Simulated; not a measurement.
# C₄GeN₄O₄: one molecule under many settings, part 2 of 2

Gaussian basis; the settings change from run to run. Earlier steps stand in the parts before.

### Step 9. PBE-QIDH/cc-pVDZ

Set apart from the defaults: atoms shaken by 0.15 Å.

Input file in.yaml:

```yaml
crystal:
  periodic: [false, false, false]
  atoms:
    - {symbol: O, position_ang: [-1.059784, 2.710103, 2.100785]}
    - {symbol: C, position_ang: [-0.912988, 1.640160, 1.781003]}
    - {symbol: N, position_ang: [-0.910618, 0.249786, 1.204921]}
    - {symbol: Ge, position_ang: [-0.052679, -0.134696, -0.268113]}
    - {symbol: N, position_ang: [1.176128, 0.716884, -0.555865]}
    - {symbol: C, position_ang: [2.297490, 0.593910, -1.196051]}
    - {symbol: O, position_ang: [2.974008, 0.781454, -1.975814]}
    - {symbol: N, position_ang: [-1.094754, -0.704245, -1.621987]}
    - {symbol: C, position_ang: [-2.311092, -0.142203, -2.129354]}
    - {symbol: O, position_ang: [-2.880261, 0.369868, -2.638786]}
    - {symbol: N, position_ang: [0.635440, -1.876374, 0.935944]}
    - {symbol: C, position_ang: [0.842706, -2.384040, 1.595451]}
    - {symbol: O, position_ang: [0.950196, -2.917877, 2.377779]}
basis:
  gaussian: {orbitals: cc-pVDZ}
hamiltonian: {xc: {name: PBE-QIDH}}
```

On the command line:

```console
dft run in.yaml --threads 4 --pin off --events-out ev --progress --plain --max-ram 66560MiB --backend cpu
```

Standard output:

```text
Functional definition: PBE-QIDH
  name "PBE-QIDH"
  cite "Brémond, Sancho-García, Pérez-Jiménez & Adamo, J. Chem. Phys. 141, 031101 (2014) doi:10.1063/1.4890314"
  cite "Perdew, Burke & Ernzerhof, Phys. Rev. Lett. 77, 3865 (1996) doi:10.1103/PhysRevLett.77.3865"
  parameter a = 3^(-1/3)
  parameter c = 1/3
  exchange = (1 - a)*pbe_x + a*exact_x
  correlation = (1 - c)*pbe_c + c*(mp2_os + mp2_ss)
1923 factors; integrals over basis functions are off by at most 7.7e-4 eV
mean field evaluation 1: about -74706.4346 eV, gradient 8.2e1 eV
mean field evaluation 2: about -74708.4330 eV, gradient 8.2e1 eV
mean field evaluation 4: about -74720.8512 eV, gradient 1.1e1 eV
mean field evaluation 8: about -74721.1987 eV, gradient 1.7e0 eV
mean field evaluation 16: about -74721.2049 eV, gradient 3.0e-3 eV
mean field -74721.20491858 eV, -2745.9536329060 hartree, gradient 6.2e-6 eV, S^2 0.000000; 0 other end points of the search recorded, 0 dependent functions left out
21 core orbitals not correlated: weight in the atoms' cores, before any rotation towards them, 1.000 or more for the frozen orbitals, at most 0.000 for the correlated occupied ones
reference -74721.20492854 eV, -2745.9536332722 hartree; 37, 37 occupied and 137, 137 virtual orbitals, 1923 factors
second order -56.88931663 eV of doubles, -0.00000000 eV of singles
Total energy: -74740.16803409 eV, -2746.6505145473 hartree
```

Wall time 7.5 s (4 threads of AMD EPYC 7R13, shared host).

### Step 10. PBE0/aug-pcseg-2

Options: high accuracy, the search for lower states set to light.

Input file in.yaml:

```yaml
crystal:
  periodic: [false, false, false]
  atoms:
    - {symbol: O, position_ang: [-0.957413, 2.739736, 2.290370]}
    - {symbol: C, position_ang: [-0.953700, 1.734090, 1.716476]}
    - {symbol: N, position_ang: [-1.023437, 0.663526, 1.161568]}
    - {symbol: Ge, position_ang: [-0.039990, -0.199996, -0.076858]}
    - {symbol: N, position_ang: [1.351541, 0.849643, -0.535536]}
    - {symbol: C, position_ang: [2.285970, 0.780087, -1.296647]}
    - {symbol: O, position_ang: [3.206033, 0.790250, -2.000163]}
    - {symbol: N, position_ang: [-1.036461, -0.584196, -1.520635]}
    - {symbol: C, position_ang: [-2.048400, -0.164349, -2.025171]}
    - {symbol: O, position_ang: [-3.011335, 0.181256, -2.568793]}
    - {symbol: N, position_ang: [0.547066, -1.770890, 0.564997]}
    - {symbol: C, position_ang: [0.743695, -2.258212, 1.650589]}
    - {symbol: O, position_ang: [0.956932, -2.795546, 2.654605]}
basis:
  gaussian: {orbitals: aug-pcseg-2}
hamiltonian: {xc: {name: PBE0}}
accuracy: high
scf: {lower_state_search: light}
output: {forces: true}
```

On the command line:

```console
dft run in.yaml --threads 4 --pin off --events-out ev --progress --plain --max-ram 66560MiB --backend cuda --devices 0, --max-vram 37GiB
```

Standard output:

```text
Functional definition: PBE0
  name "PBE0"
  cite "Adamo & Barone, J. Chem. Phys. 110, 6158 (1999) doi:10.1063/1.478522"
  cite "Perdew, Burke & Ernzerhof, Phys. Rev. Lett. 77, 3865 (1996) doi:10.1103/PhysRevLett.77.3865"
  parent pbe
  parameter a = 0.25
  parameter kappa = 0.804
  parameter beta = 0.06672455060314922
  exchange = (1 - a)*pbe_x(kappa = kappa, mu = beta*pi^2/3) + a*exact_x
  correlation = pbe_c(beta = beta)
8922 factors; integrals over basis functions are off by at most 1.9e-8 eV
mean field evaluation 1: about -74778.3986 eV, gradient 1.1e2 eV
mean field evaluation 2: about -74766.9259 eV, gradient 1.3e2 eV
mean field evaluation 4: about -74797.1490 eV, gradient 5.9e0 eV
mean field evaluation 8: about -74797.8251 eV, gradient 2.1e0 eV
mean field evaluation 16: about -74797.8322 eV, gradient 7.3e-4 eV
mean field -74797.83215300 eV, -2748.7696318312 hartree, gradient 6.8e-8 eV, S^2 0.000000; 0 other end points of the search recorded, 0 dependent functions left out
the calculation of the forces begins
reference -74797.83216192 eV, -2748.7696321588 hartree; 58, 58 occupied and 553, 553 virtual orbitals, 8922 factors
Total energy: -74797.83216192 eV, -2748.7696321588 hartree
Atom 0 at    -0.957413     2.739736     2.290370 Å, force    -0.003364    -0.006782    -0.001240 eV/Å
Atom 1 at    -0.953700     1.734090     1.716476 Å, force    -0.010226     0.010454     0.013730 eV/Å
Atom 2 at    -1.023437     0.663526     1.161568 Å, force    -0.002235     0.025787     0.016189 eV/Å
Atom 3 at    -0.039990    -0.199996    -0.076858 Å, force    -0.001305    -0.000028     0.000760 eV/Å
Atom 4 at     1.351541     0.849643    -0.535536 Å, force     0.029107     0.002143    -0.021402 eV/Å
Atom 5 at     2.285970     0.780087    -1.296647 Å, force     0.016401     0.010112    -0.006741 eV/Å
Atom 6 at     3.206033     0.790250    -2.000163 Å, force    -0.007610     0.002651     0.007540 eV/Å
Atom 7 at    -1.036461    -0.584196    -1.520635 Å, force    -0.025303     0.000755    -0.015013 eV/Å
Atom 8 at    -2.048400    -0.164349    -2.025171 Å, force    -0.009756    -0.002142    -0.014465 eV/Å
Atom 9 at    -3.011335     0.181256    -2.568793 Å, force     0.005300    -0.005735    -0.000139 eV/Å
Atom 10 at     0.547066    -1.770890     0.564997 Å, force     0.002837    -0.021269     0.019623 eV/Å
Atom 11 at     0.743695    -2.258212     1.650589 Å, force     0.006276    -0.015029     0.008975 eV/Å
Atom 12 at     0.956932    -2.795546     2.654605 Å, force    -0.000122    -0.000916    -0.007815 eV/Å
Dipole moment:    -0.009304    -0.047301    -0.019404 e Å
```

Run time: 24 s. Hardware: 1 × H100 (card shared with other runs) with 4 threads of AMD EPYC 7R13, shared host; peak host memory 2.5 GiB.

Largest force 0.036 eV/Å, dipole 0.25 D.

### Step 11. All runs side by side

```tsv
level	charge	multiplicity	geometry	functions	energy (eV)	time
wB97/6-31G	0	1	relaxed	137	-74799.670	4.5 s
RPA/def2-TZVPP	0	1	relaxed	420	-74775.347	7.5 s
SPW92/pcseg-2	-1	2	shaken	403	-74595.958	15 s
r2SCANh/STO-3G	0	1	relaxed	78	-73914.843	3 s
PBEsol/cc-pVTZ-DK	0	3	relaxed	403	-75287.195	25 s
B3LYP5/aug-cc-pVDZ	0	1	relaxed	312	-74806.912	7.5 s
BLYP/def2-TZVPP	0	1	relaxed	420	-74824.197	7.5 s
PBE-QIDH/cc-pVDZ	0	1	shaken	195	-74740.168	7.5 s
PBE0/aug-pcseg-2	0	1	relaxed	611	-74797.832	24 s
```

### Step 12. Results

The summary covers parts 1 to 2.

| quantity | value |
| --- | --- |
| runs | 9 |
| quickest | r2SCANh/STO-3G, 3 s |
| slowest | PBEsol/cc-pVTZ-DK, 25 s |
| spread of total energies, same state and geometry | 909.4 eV |
| dipole, same state and geometry | 0.14 to 0.27 D |

What this shows: PBEsol/cc-pVTZ-DK took 8 times as long as r2SCANh/STO-3G. The jobs differ in tasks and options as well as level. The totals spread over 909 eV; they can't be compared across methods or bases. At the PBE0-D4/def2-TZVP geometry and in the same state, runs without warnings or point charges leave forces up to 7.52 eV/Å (r2SCANh/STO-3G).
